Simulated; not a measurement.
# Mg3Au (001): surface energy and levels, part 3 of 4

Aim: for Mg3Au, find the bulk's equilibrium cell, then compute energy, relaxation and work function or band edges of the (001) face.

DFT PBE, scalar-relativistic, plane waves, PAW. Earlier steps stand in the parts before.

## 8. The slab as cut, atoms at the bulk's places

A dipole layer in the vacuum cancels the field that periodic copies would set up if the slab's two faces differ.

input.yaml

```yaml
crystal:
  lattice:
    - [4.6367197316, 0.0, 0.0]
    - [-2.3183598658, 4.0155170778, 0.0]
    - [0.0, 0.0, 32.4488426953]
  atoms:
    - { symbol: Mg, position: [0.6666666667, 0.3333333333, 0.2311330506] }
    - { symbol: Au, position: [0.0, 0.0, 0.2311330506] }
    - { symbol: Mg, position: [0.3333333333, 0.6666666667, 0.2776980734] }
    - { symbol: Mg, position: [0.6666666667, 0.3333333333, 0.3306427582] }
    - { symbol: Mg, position: [0.3333333333, 0.6666666667, 0.377207781] }
    - { symbol: Au, position: [0.0, 0.0, 0.377207781] }
    - { symbol: Mg, position: [0.6666666667, 0.3333333333, 0.4237728039] }
    - { symbol: Mg, position: [0.3333333333, 0.6666666667, 0.4767174886] }
    - { symbol: Mg, position: [0.6666666667, 0.3333333333, 0.5232825114] }
    - { symbol: Au, position: [0.0, 0.0, 0.5232825114] }
    - { symbol: Mg, position: [0.3333333333, 0.6666666667, 0.5698475343] }
    - { symbol: Mg, position: [0.6666666667, 0.3333333333, 0.622792219] }
    - { symbol: Mg, position: [0.3333333333, 0.6666666667, 0.6693572418] }
    - { symbol: Au, position: [0.0, 0.0, 0.6693572418] }
    - { symbol: Mg, position: [0.6666666667, 0.3333333333, 0.7159222647] }
    - { symbol: Mg, position: [0.3333333333, 0.6666666667, 0.7688669494] }
basis:
  ecutwfc: 420
kpoints:
  mp_grid: { grid: [9, 9, 1] }
hamiltonian:
  xc: pbe
scf:
  occupations: { method: gaussian, width: 0.1 }
output:
  forces: true
  eigenvalues: true
  write_density: true
  write_potential: true
  elf: true
  volumetric_format: npy
efield:
  axis: 3
  dipole_correction: true
  ramp_width: 0.04
```

Run with:

```sh
> dft run input.yaml --threads 4 --pin off --max-ram 10240MiB --backend cpu --events-out ev --progress --plain --runs-dir out
```

Standard output:

```text
Warning: RAYON_NUM_THREADS=4 ignored (pool sized by the plan → 4); use --threads N
Engine: dft, aarch64-unknown-linux-gnu
Pseudopotentials: kind: paw
Pseudopotential: Mg, paw, valence charge 10, recommended cutoff 420 eV (normal), Mg.paw
Pseudopotential: Au, paw, valence charge 19, recommended cutoff 420 eV (normal), Au.paw
Functional definition: PBE
  parameter kappa = 0.804
  parameter beta = 0.06672455060314922
  exchange = pbe_x(kappa = kappa, mu = beta*pi^2/3)
  correlation = pbe_c(beta = beta)
Crystal: 16 atoms, lattice volume = 604.159 Å³
Basis set: ecut = 420 eV, 11851 PW (Γ), exchange–correlation on 64×64×450 points (8 copies of the dense FFT grid, shifted against one another)
Bands: 118, of which v1, the nominal top of the filled ones, is band 98 counted from 1 (97 counted from 0)
Symmetry: 6 space group operations
Space group: P3m1 (ITA 156), of the structure as read, at distance tolerance 8.5e-5 Å
k-points: 12 of 81 (time reversal used)
Non-local potential: Mg, projectors of the file, l = 0: 3, l = 1: 2, l = 2: 1
Non-local potential: Au, projectors of the file, l = 0: 3, l = 1: 2, l = 2: 2, l = 3: 1
PAW form: soft (Blöchl's): semilocal exchange-correlation on the pseudo side does not see the compensation charge
PAW one-centre angular grid: Mg, 110 points (default); XC on 64 Gauss nodes
PAW one-centre angular grid: Au, 590 points (default); XC on 64 Gauss nodes
Initial density: superposition of atomic densities (neutral atoms: chi_scale 0, normalization atom), corrected by the library's trained network
Initial wavefunctions: pseudopotential atomic-orbital guess
Functional: x = pbe(κ = 0.804, μ = 0.2195149727645171), c = pbe(β = 0.06672455060314922)
SCF iter   1: F=—  HF=-75684.339807 eV  |F-HF|=—  |Δ(HF+E_count)|=         —  Δρ=1.33e-3  dr2=2.22e-1  ethr=1.77e-3  p=0.077 e·Å  D=2.29e-2 V/Å  ΔV_dip=-0.74 eV  dr2_dipole=1.70e-2  V_vac-E_F(+/−)=3.42/4.17 eV  ⟨swp⟩=13.3  Hψ=7087  notcnv=0  defer=17
efield: sawtooth ramp at fractional position 0.9800 (placed from the atoms, in the widest stretch of the axis that holds none; the zero of the levels goes with the place), width 0.0400; the density the first Hamiltonian is built on has a dipole p = 0.077 e·Å; the dipole correction subtracts the counter field D = 2.29e-2 V/Å, which shifts the + side's vacuum level by -0.74 eV against the − side's; the planar-averaged density in the ramp window peaks in size at 3.8e-5 e/Å³
preconditioner: auto → LDOS  [metal: Δε(μ)=0.039 eV  Ē_g=6.475 eV  σ=0.100 eV  W_gap=0.22  n_scr=124 (ndim 8)  ℏωp=12.5 eV  f_vac=0.374  D(μ)=9.47/eV (n_scr^D=58)  β→1.0]
SCF iter   2: F=—  HF=-75684.336300 eV  |F-HF|=—  |Δ(HF+E_count)|=   3.51e-3  Δρ=6.77e-4  dr2=1.02e-2  ethr=1.13e-4  p=0.065 e·Å  D=1.95e-2 V/Å  ΔV_dip=-0.63 eV  dr2_dipole=4.19e-4  V_vac-E_F(+/−)=3.42/4.05 eV  ⟨swp⟩=1.8  Hψ=1866  notcnv=0  defer=42
SCF iter   3: F=—  HF=-75684.336553 eV  |F-HF|=—  |Δ(HF+E_count)|=   2.53e-4  Δρ=7.94e-4  dr2=6.03e-3  ethr=5.19e-6  p=0.063 e·Å  D=1.90e-2 V/Å  ΔV_dip=-0.62 eV  dr2_dipole=8.24e-5  V_vac-E_F(+/−)=3.41/4.03 eV  ⟨swp⟩=2.5  Hψ=2527  notcnv=0  defer=42
SCF iter   4: F=—  HF=-75684.335376 eV  |F-HF|=—  |Δ(HF+E_count)|=   1.18e-3  Δρ=1.19e-4  dr2=1.94e-4  ethr=3.08e-6  p=0.062 e·Å  D=1.84e-2 V/Å  ΔV_dip=-0.60 eV  dr2_dipole=2.70e-6  V_vac-E_F(+/−)=3.41/4.01 eV  ⟨swp⟩=2.0  Hψ=2415  notcnv=0  defer=42
SCF iter   5: F=—  HF=-75684.335377 eV  |F-HF|=—  |Δ(HF+E_count)|=   3.67e-7  Δρ=5.26e-5  dr2=3.57e-5  ethr=9.89e-8  p=0.061 e·Å  D=1.82e-2 V/Å  ΔV_dip=-0.59 eV  dr2_dipole=2.04e-6  V_vac-E_F(+/−)=3.42/4.01 eV  ⟨swp⟩=2.3  Hψ=2451  notcnv=0  defer=42
SCF iter   6: F=—  HF=-75684.335432 eV  |F-HF|=—  |Δ(HF+E_count)|=   5.58e-5  Δρ=1.96e-5  dr2=4.50e-6  ethr=1.82e-8  p=0.060 e·Å  D=1.80e-2 V/Å  ΔV_dip=-0.59 eV  dr2_dipole=4.87e-8  V_vac-E_F(+/−)=3.42/4.00 eV  ⟨swp⟩=2.5  Hψ=2460  notcnv=0  defer=42
SCF iter   7: F=—  HF=-75684.335432 eV  |F-HF|=—  |Δ(HF+E_count)|=   4.03e-8  Δρ=5.44e-6  dr2=8.01e-7  ethr=2.30e-9  p=0.060 e·Å  D=1.80e-2 V/Å  ΔV_dip=-0.58 eV  dr2_dipole=9.96e-12  V_vac-E_F(+/−)=3.42/4.00 eV  ⟨swp⟩=2.6  Hψ=2202  notcnv=0  defer=42
SCF iter   8: F=—  HF=-75684.335432 eV  |F-HF|=—  |Δ(HF+E_count)|=   7.43e-8  Δρ=2.76e-6  dr2=1.53e-7  ethr=4.08e-10  p=0.060 e·Å  D=1.80e-2 V/Å  ΔV_dip=-0.58 eV  dr2_dipole=2.66e-8  V_vac-E_F(+/−)=3.42/4.00 eV  ⟨swp⟩=2.0  Hψ=1671  notcnv=0  defer=42
SCF iter   9: F=-75684.335432 eV  HF=-75684.335432 eV  |F-HF|=3.12e-8  |Δ(HF+E_count)|=   7.54e-9  Δρ=1.06e-6  dr2=2.47e-8  ethr=5.10e-11  p=0.060 e·Å  D=1.80e-2 V/Å  ΔV_dip=-0.58 eV  dr2_dipole=1.11e-8  V_vac-E_F(+/−)=3.42/4.00 eV  ⟨swp⟩=21.1  Hψ=10452  notcnv=0
SCF 1 converged in 9 iterations: F = -75684.335432 eV  dr2 = 2.47e-8
WARN: The output density's exchange-correlation potential varies sharply where the density is thin. Do not read a vacuum level from v_tot or v_xc, or from such a field of the output density. On a cell that repeats whose density bears no net charge and no dipole along the vacuum's axis use v_es (v_loc + v_h of the components); under efield.dipole_correction with no amplitude use v_es + v_field, which holds any external_charges[].barrier, or the levels of the report's work_function block, which leave it out; under a non-zero efield.amplitude the vacuum is tilted and has no level; on a cell that repeats and bears such a dipole with no correction it is tilted too, and efield.dipole_correction with no amplitude gives each side of its ramp a level where efield: is served; in a cell that repeats whose density bears a net charge (total_charge, or a fill off its count) it is curved and has none; of a slab under crystal.periodic whose density bears no net charge use v_es, which has a level on each side, short of where the two are joined; of another it falls or rises all the way out and has none; of a slab beside external_charges read slab_vacuum_level instead, which it has where they leave it neutral. The grid or the basis barely resolves most such structure, and the values can differ between equally converged runs; as a rule a tighter scf.convergence.dr2_threshold does not remove it. Where the density itself ripples (under the LDA too) a higher basis.ecutwfc lessens it. The files hold the spikes' plane waves up to the density's cutoff. Files: v_tot_of_output_density and the like, and their columns of v_z.tsv (output.write_potential); v_xc_of_output_density and the like, and their columns of v_comp_z.tsv (output.write_potential_components). Measured: with its Gaussian average of σ = 0.25 Å subtracted twice, the exchange-correlation potential is over 0.1 eV at 2283 of the grid points where the equally averaged density (valence and model cores) is under 1e-3 e/Å³, and 0.875 eV at the most among them, at an averaged density of 8.4e-8 e/Å³. The input density's (outcome.potential() and, of a run that writes arrays, v_tot and v_xc) is over 0.1 eV, so measured, at 10 points of its own thin density, 0.114 eV at the most. See output.write_potential in the manual, Limitations
SCF converged after 9 iterations
Free energy (F): -75684.335432 eV
Harris-Foulkes:  -75684.335432 eV  (|F-HF|=3.12e-8)
Internal energy: -75684.285629 eV  (E = F + TS)
E sigma→0 (E₀):  -75684.310531 eV
Entropy (-TS):   -0.049803 eV (-3.113 meV/atom)
Fermi energy:    3.305048 eV
Dipole field:    D = 0.018032 V/Å  (p = 0.060205 e·Å, saw-weighted, corrected)
Work function:   Φ+ = 3.4179 eV   Φ− = 4.0030 eV
Levels:          The Fermi level and band energies are counted from a zero that moves with the ramp; work functions are not
--- Per-component energies (eV) ---
  E_band       = -6740.821684
  E_kinetic    = 3317.324213
  E_local      = -205912.883536  (includes V_loc(G=0)·N_el)
  E_nonlocal   = 1434.819631
  E_hartree    = 98871.612793
  E_xc         = -1254.245383
  E_vxc        = -1541.954700  (∫ρ·V_xc dr)
  E_paw        = -42333.753987  (= ΣΔE_a)
  E_vpaw       = -1783.652778  (= ΣTr[D̂ρ^β])
  E_aug_tail   = 0.005628  (compensation charges beyond the density's cutoff)
  E_efield     = 0.000543  (sawtooth field / dipole correction)
  E_vefield    = 2.288286  (∫n·V_field dr)
  E_ewald      = 70192.834470
  E_smearing   = -0.049803  (= −TS)
  E_closure    = -0.000000  (closes the sum)
  Σ components = -75684.335432   (vs F -75684.335432, Δ=0.00e0)
--- Forces (eV/Å), atoms counted from 1 ---
  atom   1  Mg    -0.00000000    -0.00000000    -0.39051463
  atom   2  Au     0.00000000    -0.00000000     0.73152402
  atom   3  Mg    -0.00000000    -0.00000000    -0.32335013
  atom   4  Mg     0.00000000     0.00000000     0.06203368
  atom   5  Mg     0.00000000     0.00000000     0.00156620
  atom   6  Au    -0.00000000     0.00000000    -0.09575839
  atom   7  Mg     0.00000000     0.00000000    -0.00582919
  atom   8  Mg     0.00000000    -0.00000000     0.00520325
  atom   9  Mg     0.00000000    -0.00000000    -0.01930014
  atom  10  Au     0.00000000     0.00000000     0.02269298
  atom  11  Mg     0.00000000     0.00000000    -0.00206085
  atom  12  Mg     0.00000000     0.00000000     0.05516226
  atom  13  Mg    -0.00000000     0.00000000    -0.02983870
  atom  14  Au    -0.00000000    -0.00000000    -0.07151536
  atom  15  Mg     0.00000000     0.00000000     0.10966097
  atom  16  Mg     0.00000000     0.00000000    -0.04968187
  max |Σ_I F_I| component: 5.89e-6 eV/Å
--- Band table (eV; the first three rows and the last of 12) ---
  k-point 0: bands = ["-102.5714", "-102.5603", "-102.5496", "-102.2520", "-73.4530", "-72.9851", "-72.8964", "-72.8885", "-72.8696", "-72.8626", "-72.8583", "-72.8346", "-72.7635", "-72.2904", "-72.2886", "-72.2820", "-54.0401", "-54.0401", "-54.0334", "-54.0334", "-54.0274", "-54.0274", "-53.8633", "-53.8481", "-53.8350", "-53.7503", "-53.7503", "-53.5338", "-40.2262", "-40.2047", "-40.2047", "-39.7413", "-39.7413", "-39.7386", "-39.6609", "-39.6486", "-39.6486", "-39.6438", "-39.6407", "-39.6407", "-39.6288", "-39.6259", "-39.6214", "-39.6214", "-39.6152", "-39.6152", "-39.6107", "-39.6100", "-39.6100", "-39.5890", "-39.5890", "-39.5879", "-39.5562", "-39.5014", "-39.5014", "-39.0706", "-39.0639", "-39.0528", "-39.0331", "-39.0331", "-39.0330", "-39.0330", "-39.0285", "-39.0285", "-4.2060", "-3.9837", "-3.6901", "-3.0927", "-1.6010", "-1.6010", "-1.5872", "-1.5872", "-1.5786", "-1.5786", "-1.2698", "-1.2698", "-1.2130", "-1.1520", "-1.0787", "-1.0350", "-1.0128", "-1.0128", "-0.9869", "-0.9869", "-0.9544", "-0.9544", "-0.6595", "-0.6595", "-0.3524", "0.1168", "0.9583", "1.9838", "2.9831", "4.1743", "5.2172", "5.3662", "5.3662", "5.6186", "5.6186", "5.9158", "5.9158", "6.0227", "6.0986", "6.0986", "6.2015", "6.2015", "6.3527", "6.4172", "6.4172", "6.4370", "6.5730", "6.5730", "6.6582", "6.6582", "6.8932", "7.0182", "7.3860", "7.4880"]
  k-point 1: bands = ["-102.5714", "-102.5603", "-102.5496", "-102.2520", "-73.4530", "-72.9851", "-72.8964", "-72.8885", "-72.8696", "-72.8626", "-72.8583", "-72.8346", "-72.7635", "-72.2904", "-72.2886", "-72.2820", "-54.0401", "-54.0401", "-54.0334", "-54.0334", "-54.0274", "-54.0274", "-53.8633", "-53.8481", "-53.8350", "-53.7503", "-53.7503", "-53.5338", "-40.2262", "-40.2047", "-40.2047", "-39.7413", "-39.7413", "-39.7386", "-39.6609", "-39.6487", "-39.6486", "-39.6438", "-39.6408", "-39.6408", "-39.6287", "-39.6258", "-39.6214", "-39.6213", "-39.6152", "-39.6152", "-39.6107", "-39.6100", "-39.6100", "-39.5890", "-39.5890", "-39.5879", "-39.5562", "-39.5015", "-39.5014", "-39.0706", "-39.0639", "-39.0528", "-39.0332", "-39.0331", "-39.0331", "-39.0330", "-39.0286", "-39.0285", "-4.0805", "-3.8590", "-3.5662", "-2.9744", "-1.6283", "-1.6121", "-1.6010", "-1.5626", "-1.5494", "-1.5413", "-1.3281", "-1.2882", "-1.2377", "-1.1831", "-1.0976", "-1.0769", "-1.0223", "-0.9951", "-0.9616", "-0.9611", "-0.8891", "-0.7981", "-0.6740", "-0.6656", "-0.3185", "0.2127", "1.0623", "2.0678", "3.1027", "3.8142", "4.1444", "4.4122", "4.5894", "4.6678", "4.9192", "5.1375", "5.2360", "5.2913", "5.5050", "5.8323", "5.8968", "5.9255", "6.0061", "6.5891", "6.6206", "6.8805", "6.9266", "6.9672", "7.0355", "7.1372", "7.3978", "7.5168", "7.6187", "7.9000"]
  k-point 2: bands = ["-102.5714", "-102.5603", "-102.5496", "-102.2520", "-73.4530", "-72.9851", "-72.8964", "-72.8885", "-72.8696", "-72.8626", "-72.8583", "-72.8346", "-72.7635", "-72.2904", "-72.2886", "-72.2820", "-54.0401", "-54.0401", "-54.0334", "-54.0334", "-54.0274", "-54.0274", "-53.8633", "-53.8481", "-53.8349", "-53.7503", "-53.7503", "-53.5338", "-40.2262", "-40.2047", "-40.2047", "-39.7414", "-39.7413", "-39.7386", "-39.6610", "-39.6488", "-39.6487", "-39.6439", "-39.6410", "-39.6409", "-39.6286", "-39.6257", "-39.6214", "-39.6213", "-39.6152", "-39.6151", "-39.6106", "-39.6101", "-39.6100", "-39.5891", "-39.5890", "-39.5879", "-39.5561", "-39.5016", "-39.5013", "-39.0705", "-39.0638", "-39.0528", "-39.0333", "-39.0332", "-39.0330", "-39.0329", "-39.0287", "-39.0284", "-3.7113", "-3.4936", "-3.2061", "-2.6358", "-1.6924", "-1.6686", "-1.6465", "-1.4597", "-1.4484", "-1.4465", "-1.4419", "-1.3359", "-1.2605", "-1.1528", "-1.1253", "-1.0463", "-1.0397", "-1.0155", "-0.9779", "-0.9327", "-0.8073", "-0.7153", "-0.6811", "-0.4991", "-0.1326", "0.5094", "1.3329", "1.9142", "2.4754", "2.6325", "2.8256", "3.3802", "3.6132", "3.8728", "4.1333", "4.4476", "4.5153", "4.5926", "4.9110", "5.0381", "5.1774", "5.1949", "5.8737", "6.3009", "6.3392", "6.6513", "6.8771", "6.9716", "7.2167", "7.2821", "7.5282", "7.6733", "7.9132", "8.0306"]
  k-point 11: bands = ["-102.5714", "-102.5603", "-102.5496", "-102.2520", "-73.4530", "-72.9851", "-72.8964", "-72.8884", "-72.8696", "-72.8626", "-72.8583", "-72.8346", "-72.7635", "-72.2905", "-72.2886", "-72.2821", "-54.0402", "-54.0400", "-54.0336", "-54.0333", "-54.0276", "-54.0274", "-53.8633", "-53.8481", "-53.8349", "-53.7504", "-53.7502", "-53.5338", "-40.2262", "-40.2048", "-40.2048", "-39.7416", "-39.7415", "-39.7387", "-39.6612", "-39.6491", "-39.6491", "-39.6441", "-39.6413", "-39.6412", "-39.6282", "-39.6254", "-39.6214", "-39.6212", "-39.6152", "-39.6150", "-39.6104", "-39.6101", "-39.6101", "-39.5891", "-39.5891", "-39.5879", "-39.5561", "-39.5018", "-39.5012", "-39.0705", "-39.0638", "-39.0527", "-39.0336", "-39.0335", "-39.0330", "-39.0329", "-39.0290", "-39.0284", "-1.8108", "-1.8037", "-1.7599", "-1.7018", "-1.6494", "-1.6472", "-1.4361", "-1.3917", "-1.3665", "-1.3431", "-1.3145", "-1.2901", "-1.2448", "-1.2404", "-1.2233", "-1.1525", "-1.1434", "-0.8928", "-0.8917", "-0.8351", "-0.8182", "-0.6686", "-0.3702", "0.0029", "0.0264", "0.0368", "0.2564", "0.3392", "0.6610", "0.7146", "1.3436", "1.4919", "2.1073", "2.4615", "2.6481", "3.0125", "3.1328", "3.3251", "3.9009", "4.0411", "4.3140", "5.0543", "5.0772", "5.4451", "6.0167", "6.2705", "6.8345", "7.4751", "7.6391", "7.7080", "8.2660", "8.5265", "8.6121", "8.7185"]
```

It took 47 s on 4 threads of Arm Neoverse V1, shared host; peak memory 1.8 GiB.

This gives work function 3.42 eV (top face), 4.00 eV (bottom face); dipole along +c 0.060 e·Å per cell.

Density in a lattice plane of the grid's cell (edges 4.64 and 4.64 Å, at 0.231 of the third edge), which holds Mg and Au.

Ten even steps from '0' (0.05 e/Å³) to '9' (26.69 e/Å³):
```
432100000000000000001234
221000000000000000001233
100000000000000000001111
000000000000000000000000
000000000000000000000000
000000000000000000000000
000000000000000000000000
000000000000000000000000
000000000000000000000000
000000000000000000000000
000000000000000012100000
000000000000000256410000
000000000000002698400000
000000000000014885100000
000000000000013431000000
000000000000001100000000
111110000000000000000000
233210000000000000000012
443210000000000000000123
543200000000000000000234
```
Columns run along the first of these edges and rows up along the second, over one cell in 24 and 20 even steps from the bottom left corner. Atoms in the plane (fractional): Mg at (0.67, 0.33), Au at (0.00, 0.00).

ELF in the same plane.

Ten even steps from '0' (0.05) to '9' (0.79):
```
887643344444444443346789
765433344444444433356777
654333344333444333355666
443333333333333333345555
333333333333333333344444
444443322233344444444444
444433322233444444444455
444433323333444433222234
444433333334442100000012
344433333444310002220001
444443344443100244442001
444433344441013443452003
443333344530035322441024
433333345420144224420145
333333345410254444201454
455554445410134431014544
666655445410011100244445
777665445420000013444556
898765445432112345444667
997654344443334444345679
```
Columns run along the first of these edges and rows up along the second, over one cell in 24 and 20 even steps from the bottom left corner. Atoms in the plane (fractional): Mg at (0.67, 0.33), Au at (0.00, 0.00).

Both are smooth fields of the valence electrons: close to the nuclei they are not physical.

Outside the cores ELF peaks at 0.81 outside the outer layer, 1.7 Å from Mg; 0.77 between the atoms, 1.7 Å from Mg; 0.63 on the Mg–Mg line, 1.6 Å from Mg.

## 9. Changed: occupations.method methfessel_paxton, occupations.width 0.3, dr2_threshold 1.0e-11

Changes to input.yaml since step 8:

```diff
@@ -29,3 +29,4 @@
 scf:
-  occupations: { method: gaussian, width: 0.1 }
+  occupations: { method: methfessel_paxton, width: 0.3 }
+  convergence: { dr2_threshold: 1.0e-11 }
 output:
@@ -33,6 +34,2 @@
   eigenvalues: true
-  write_density: true
-  write_potential: true
-  elf: true
-  volumetric_format: npy
 efield:
```

Run with:

```sh
> dft run input.yaml --threads 4 --pin off --max-ram 10240MiB --backend cpu --events-out ev --progress --plain --runs-dir out
```

Standard output (excerpt; [...] marks lines left out):

```text
Warning: RAYON_NUM_THREADS=4 ignored (pool sized by the plan → 4); use --threads N
[...]
Pseudopotentials: kind: paw
Pseudopotential: Mg, paw, valence charge 10, recommended cutoff 420 eV (normal), Mg.paw
Pseudopotential: Au, paw, valence charge 19, recommended cutoff 420 eV (normal), Au.paw
Functional definition: PBE
[...]
Crystal: 16 atoms, lattice volume = 604.159 Å³
[...]
  atom   1  Mg    -0.00000000    -0.00000000    -0.38887097
  atom   2  Au     0.00000000    -0.00000000     0.71885269
  atom   3  Mg    -0.00000000     0.00000000    -0.32713533
  atom   4  Mg     0.00000000     0.00000000     0.04294287
  atom   5  Mg     0.00000000     0.00000000     0.00803987
  atom   6  Au    -0.00000000    -0.00000000    -0.08639770
  atom   7  Mg     0.00000000     0.00000000     0.00913803
  atom   8  Mg     0.00000000     0.00000000     0.00742574
[...]
--- Band table (eV; the first three rows and the last of 12) ---
[...]
```

It took 43 s on 4 threads of Arm Neoverse V1, shared host; peak memory 1.8 GiB.

```
    run     ending        energy change  gap (eV)  force (eV/Å)  cycles  time
 step 8  converged                    0      0.00          0.73       9  47 s
variant  converged  -0.8 meV/atom (σ→0)      0.00          0.72      12  43 s
```

Changing the smearing and convergence setting moves the energy by -0.8 meV/atom (σ→0 values).

(Part 3 of 4 ends here.)
